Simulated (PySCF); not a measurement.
# GeCl₄: a look at the electrons, part 2 of 4

Aim: take GeCl₄ and localise its valence orbitals, measure its response to a uniform field, compute its lowest excited states, analyse its density (charges, bond critical points, surface potential) and pull one bond apart with RHF, UHF and CASSCF.

PySCF 2.14.0; Gaussian basis, gas phase. The steps go on from the part before.

### Step 6. Excited states (PBE0/def2-svp)

Input file input.py:

```python
import numpy as np
from pyscf import gto, scf, dft, tdscf
from pyscf.scf import atom_ks, atom_hf
from scipy.linalg import block_diag

def solve(mol, dm0=None, hcore=None):
    mf = (dft.UKS if mol.spin else dft.RKS)(mol, xc='pbe0')
    mf.grids.level = 3
    mf = mf.density_fit(auxbasis='def2-universal-jkfit')
    mf.conv_tol, mf.max_cycle = 1e-8, 80
    if hcore is not None:
        mf.get_hcore = lambda *args: hcore
    mf.kernel(dm0)
    if not mf.converged:
        mf = mf.newton().run(mf.mo_coeff, mf.mo_occ, max_cycle=30)
    assert mf.converged, 'SCF not converged'
    return mf

mol = gto.M(atom='''
Cl     1.22826     0.67457     1.60045
Ge    -0.00022     0.00027     0.00032
Cl     1.22873    -0.67433    -1.60059
Cl    -1.22801    -1.60119     0.67410
Cl    -1.22857     1.60045    -0.67456
''', basis='def2-svp', charge=0, spin=0, verbose=4)
mf = solve(mol)
td = mf.TDDFT()
td.nstates, td.singlet, td.conv_tol = 4, True, 1e-5
td.kernel()
td.analyze()
x, y = np.array([p[0] for p in td.xy]), np.array([p[1] + 0 * p[0] for p in td.xy])
f, mu = td.oscillator_strength(), td.transition_dipole()
nto = [td.get_nto(state=i + 1, verbose=4) for i in range(len(td.e))]
# spherically averaged free atoms, for the promolecule
atm = atom_ks.get_atm_nrks(mol, xc='pbe0')
pro = block_diag(*[(atm[a[0]][2] * atm[a[0]][3]) @ atm[a[0]][2].T for a in mol._atom])
np.savez('result.npz', e=td.e, f=f, ok=td.converged, w=[n[0] for n in nto], nto=[n[1] for n in nto], x=x, y=y, c=mf.mo_coeff, occ=mf.mo_occ, eps=mf.mo_energy, pro=pro, mu=mu)
```

Launch:

```sh
OMP_NUM_THREADS=1 python input.py
```

Output:

```text
[ENV] PYSCF_TMPDIR <dir>
[ENV] PYSCF_MAX_MEMORY 1650
[INPUT] verbose = 4
[INPUT] num. atoms = 5
[INPUT] num. electrons = 100
[INPUT] charge = 0
[INPUT] spin (= nelec alpha-beta = 2S) = 0
[INPUT] symmetry False subgroup None
[INPUT] Mole.unit = angstrom
[INPUT] Symbol           X                Y                Z      unit          X                Y                Z       unit  Magmom
[INPUT]  1 Cl     1.228260000000   0.674570000000   1.600450000000 AA    2.321075009758   1.274752551848   3.024412176060 Bohr   0.0
[INPUT]  2 Ge    -0.000220000000   0.000270000000   0.000320000000 AA   -0.000415739747   0.000510226054   0.000604712360 Bohr   0.0
[INPUT]  3 Cl     1.228730000000  -0.674330000000  -1.600590000000 AA    2.321963181037  -1.274299017578  -3.024676737718 Bohr   0.0
[INPUT]  4 Cl    -1.228010000000  -1.601190000000   0.674100000000 AA   -2.320602578227  -3.025810573392   1.273864380569 Bohr   0.0
[INPUT]  5 Cl    -1.228570000000   1.600450000000  -0.674560000000 AA   -2.321660824857   3.024412176060  -1.274733654587 Bohr   0.0

nuclear repulsion = 805.389842354805
number of shells = 44
number of NR pGTOs = 218
number of NR cGTOs = 104
basis = def2-svp
ecp = {}

******** <class 'pyscf.df.df_jk.DFRKS'> ********
method = DFRKS
initial guess = minao
damping factor = 0
level_shift factor = 0
DIIS = <class 'pyscf.scf.diis.CDIIS'>
diis_start_cycle = 1
diis_space = 8
diis_damp = 0
SCF conv_tol = 1e-08
SCF conv_tol_grad = None
SCF max_cycles = 80
direct_scf = False
XC library pyscf.dft.libxc version 7.0.0
    S. Lehtola, C. Steigemann, M. J.T. Oliveira, and M. A.L. Marques.,  SoftwareX 7, 1–5 (2018)
XC functionals = pbe0
    C. Adamo and V. Barone.,  J. Chem. Phys. 110, 6158 (1999)
    M. Ernzerhof and G. E. Scuseria.,  J. Chem. Phys. 110, 5029 (1999)
radial grids:
    Treutler-Ahlrichs [JCP 102, 346 (1995); DOI:10.1063/1.469408] (M4) radial grids

becke partition: Becke, JCP 88, 2547 (1988); DOI:10.1063/1.454033
pruning grids: <function nwchem_prune at 0x70dc8df8b600>
grids dens level: 3
symmetrized grids: False
atomic radii adjust function: <function treutler_atomic_radii_adjust at 0x70dc8df8bba0>
small_rho_cutoff = 0
Set gradient conv threshold to 0.0001
Initial guess from minao.
tot grids = 96160
******** <class 'pyscf.df.df.DF'> ********
auxbasis = def2-universal-jkfit
init E= -3916.0879424365
  HOMO = -0.374060586619074  LUMO = -0.102327010121664  gap/eV = 7.39425
cycle= 1 E= -3916.17303640703  delta_E= -0.0851  |g|= 0.676  |ddm|= 2.65
  HOMO = -0.344650958198309  LUMO = -0.1300438295375  gap/eV = 5.83976
cycle= 2 E= -3916.0436610057  delta_E= 0.129  |g|= 1.05  |ddm|= 1.82
  HOMO = -0.346524134821991  LUMO = -0.078996415230804  gap/eV = 7.27980
cycle= 3 E= -3916.2744601384  delta_E= -0.231  |g|= 0.0356  |ddm|= 1.11
  HOMO = -0.351558214465854  LUMO = -0.0830668695976731  gap/eV = 7.30602
cycle= 4 E= -3916.27469633463  delta_E= -0.000236  |g|= 0.0148  |ddm|= 0.0441
  HOMO = -0.350518157807926  LUMO = -0.0807772910624625  gap/eV = 7.34002
cycle= 5 E= -3916.27475585762  delta_E= -5.95e-05  |g|= 0.00247  |ddm|= 0.0182
  HOMO = -0.350365722077523  LUMO = -0.0807393107296104  gap/eV = 7.33691
cycle= 6 E= -3916.27475746012  delta_E= -1.6e-06  |g|= 0.000346  |ddm|= 0.0029
  HOMO = -0.35039427833719  LUMO = -0.0807796447068232  gap/eV = 7.33659
cycle= 7 E= -3916.27475748096  delta_E= -2.08e-08  |g|= 2.16e-05  |ddm|= 0.000425
  HOMO = -0.350391457445768  LUMO = -0.0807751927272435  gap/eV = 7.33663
cycle= 8 E= -3916.2747574811  delta_E= -1.37e-10  |g|= 1.88e-06  |ddm|= 3.62e-05
  HOMO = -0.350391827495685  LUMO = -0.0807758236507978  gap/eV = 7.33663
Extra cycle  E= -3916.2747574811  delta_E= 4.55e-12  |g|= 2.37e-06  |ddm|= 6.65e-06
converged SCF energy = -3916.2747574811

******** <class 'pyscf.tdscf.rks.TDDFT'> for <class 'pyscf.df.df_jk.DFRKS'> ********
nstates = 4 singlet
deg_eia_thresh = 1.000e-03
wfnsym = None
conv_tol = 1e-05
eigh lindep = 1e-12
eigh level_shift = 0
eigh max_cycle = 100

Excitation energies (eV)
[5.90052754 5.90110809 5.90264106 6.60035249]

** Singlet excitation energies and oscillator strengths **
Excited State   1:      5.90053 eV    210.12 nm  f=0.0000
      50 -> 51        0.70340
Excited State   2:      5.90111 eV    210.10 nm  f=0.0000
      49 -> 51       -0.70336
Excited State   3:      5.90264 eV    210.05 nm  f=0.0000
      48 -> 51       -0.70437
Excited State   4:      6.60035 eV    187.84 nm  f=0.0540
      45 -> 51       -0.17085
      46 -> 51        0.50912
      47 -> 51        0.43956

** Transition electric dipole moments (AU) **
state          X           Y           Z        Dip. S.      Osc.
  1         0.0008      0.0009     -0.0004      0.0000      0.0000
  2         0.0009     -0.0002      0.0007      0.0000      0.0000
  3        -0.0003      0.0004     -0.0004      0.0000      0.0000
  4         0.3649      0.0736      0.4422      0.3341      0.0540

** Transition velocity dipole moments (imaginary part, AU) **
state          X           Y           Z        Dip. S.      Osc.
  1         0.0002      0.0002     -0.0001      0.0000      0.0000
  2         0.0002     -0.0000      0.0002      0.0000      0.0000
  3        -0.0001      0.0001     -0.0001      0.0000      0.0000
  4         0.0904      0.0182      0.1095      0.0205      0.0563

** Transition magnetic dipole moments (imaginary part, AU) **
state          X           Y           Z
  1         0.2487     -0.0897      0.2493
  2        -0.1147     -0.3446     -0.0094
  3         0.2385     -0.0722     -0.2643
  4         0.0002      0.0002     -0.0002
State 1: 5.90053 eV  NTO largest component 0.9925805681126263
    occ-NTO: 0.998537 (MO #50)
    vir-NTO: 0.999545 (MO #51)
State 2: 5.90111 eV  NTO largest component 0.9923579768671769
    occ-NTO: 0.998497 (MO #49)
    vir-NTO: 0.999658 (MO #51)
State 3: 5.90264 eV  NTO largest component 0.9927992786274454
    occ-NTO: 0.999925 (MO #48)
    vir-NTO: 0.999439 (MO #51)
State 4: 6.60035 eV  NTO largest component 0.9838673191277197
    occ-NTO: 0.727992 (MO #46) + 0.628650 (MO #47)
    vir-NTO: 0.996529 (MO #51)
Spherically averaged atomic KS for {'Cl', 'Ge'}

******** <class 'pyscf.scf.atom_ks.AtomSphAverageRKS'> ********
method = AtomSphAverageRKS
initial guess = vsap
damping factor = 0
level_shift factor = 0
diis_start_cycle = 1
diis_space = 12
SCF conv_tol = 1e-09
SCF conv_tol_grad = None
SCF max_cycles = 50
direct_scf = True
direct_scf_tol = 1e-13
XC library pyscf.dft.libxc version 7.0.0
    S. Lehtola, C. Steigemann, M. J.T. Oliveira, and M. A.L. Marques.,  SoftwareX 7, 1–5 (2018)
XC functionals = pbe0
    C. Adamo and V. Barone.,  J. Chem. Phys. 110, 6158 (1999)
    M. Ernzerhof and G. E. Scuseria.,  J. Chem. Phys. 110, 5029 (1999)
radial grids:
    Treutler-Ahlrichs [JCP 102, 346 (1995); DOI:10.1063/1.469408] (M4) radial grids

becke partition: Becke, JCP 88, 2547 (1988); DOI:10.1063/1.454033
pruning grids: <function nwchem_prune at 0x70dc8df8b600>
grids dens level: 3
symmetrized grids: False
atomic radii adjust function: <function treutler_atomic_radii_adjust at 0x70dc8df8bba0>
User specified grid scheme (100, 434)
small_rho_cutoff = 0
Set gradient conv threshold to 3.16228e-05
tot grids = 23744
init E= 345.610192909164
cycle= 1 E= 345.60849306122  delta_E= -0.0017  |g|=    0  |ddm|= 0.0646
cycle= 2 E= 345.608486406896  delta_E= -6.65e-06  |g|=    0  |ddm|= 0.00631
cycle= 3 E= 345.608485949376  delta_E= -4.58e-07  |g|=    0  |ddm|= 0.00333
cycle= 4 E= 345.608485827776  delta_E= -1.22e-07  |g|=    0  |ddm|= 0.00167
cycle= 5 E= 345.608485799194  delta_E= -2.86e-08  |g|=    0  |ddm|= 0.000834
cycle= 6 E= 345.608485791134  delta_E= -8.06e-09  |g|=    0  |ddm|= 0.000417
cycle= 7 E= 345.608485788902  delta_E= -2.23e-09  |g|=    0  |ddm|= 0.000113
cycle= 8 E= 345.608485788852  delta_E= -5.02e-11  |g|=    0  |ddm|= 1.55e-05
Extra cycle  E= 345.60848578885  delta_E= -1.99e-12  |g|=    0  |ddm|= 7.38e-06
Atomic HF for atom  Cl  converged. SCF energy = 345.60848578885

******** <class 'pyscf.scf.atom_ks.AtomSphAverageRKS'> ********
method = AtomSphAverageRKS
initial guess = vsap
damping factor = 0
level_shift factor = 0
diis_start_cycle = 1
diis_space = 12
SCF conv_tol = 1e-09
SCF conv_tol_grad = None
SCF max_cycles = 50
direct_scf = True
direct_scf_tol = 1e-13
XC library pyscf.dft.libxc version 7.0.0
    S. Lehtola, C. Steigemann, M. J.T. Oliveira, and M. A.L. Marques.,  SoftwareX 7, 1–5 (2018)
XC functionals = pbe0
    C. Adamo and V. Barone.,  J. Chem. Phys. 110, 6158 (1999)
    M. Ernzerhof and G. E. Scuseria.,  J. Chem. Phys. 110, 5029 (1999)
radial grids:
    Treutler-Ahlrichs [JCP 102, 346 (1995); DOI:10.1063/1.469408] (M4) radial grids

becke partition: Becke, JCP 88, 2547 (1988); DOI:10.1063/1.454033
pruning grids: <function nwchem_prune at 0x70dc8df8b600>
grids dens level: 3
symmetrized grids: False
atomic radii adjust function: <function treutler_atomic_radii_adjust at 0x70dc8df8bba0>
User specified grid scheme (100, 434)
small_rho_cutoff = 0
Set gradient conv threshold to 3.16228e-05
tot grids = 22928
init E= -1270.89998649468
cycle= 1 E= -1270.90355217156  delta_E= -0.00357  |g|=    0  |ddm|= 0.336
cycle= 2 E= -1270.90101474913  delta_E= 0.00254  |g|=    0  |ddm|= 0.486
cycle= 3 E= -1270.92862563964  delta_E= -0.0276  |g|=    0  |ddm|= 0.253
cycle= 4 E= -1270.92862700964  delta_E= -1.37e-06  |g|=    0  |ddm|= 0.00492
cycle= 5 E= -1270.92863323777  delta_E= -6.23e-06  |g|=    0  |ddm|= 0.00394
cycle= 6 E= -1270.9286332434  delta_E= -5.64e-09  |g|=    0  |ddm|= 0.00131
cycle= 7 E= -1270.92863333316  delta_E= -8.98e-08  |g|=    0  |ddm|= 0.00053
cycle= 8 E= -1270.92863333324  delta_E= -7.78e-11  |g|=    0  |ddm|= 4.39e-05
Extra cycle  E= -1270.92863333325  delta_E= -3.64e-12  |g|=    0  |ddm|= 1e-05
Atomic HF for atom  Ge  converged. SCF energy = -1270.92863333325
```

Wall time 2.3 min (1 thread of Intel Xeon 6975P-C (Granite Rapids), shared host); peak memory 0.67 GiB.

### Step 7. Post-processing

Full linear response singlet states:

```csv
state,energy (eV),f,leading pair's weight
S1,5.90,0.000,0.99
S2,5.90,0.000,0.99
S3,5.90,0.000,0.99
S4,6.60,0.054,0.98
```

[end of part 2 of 4]
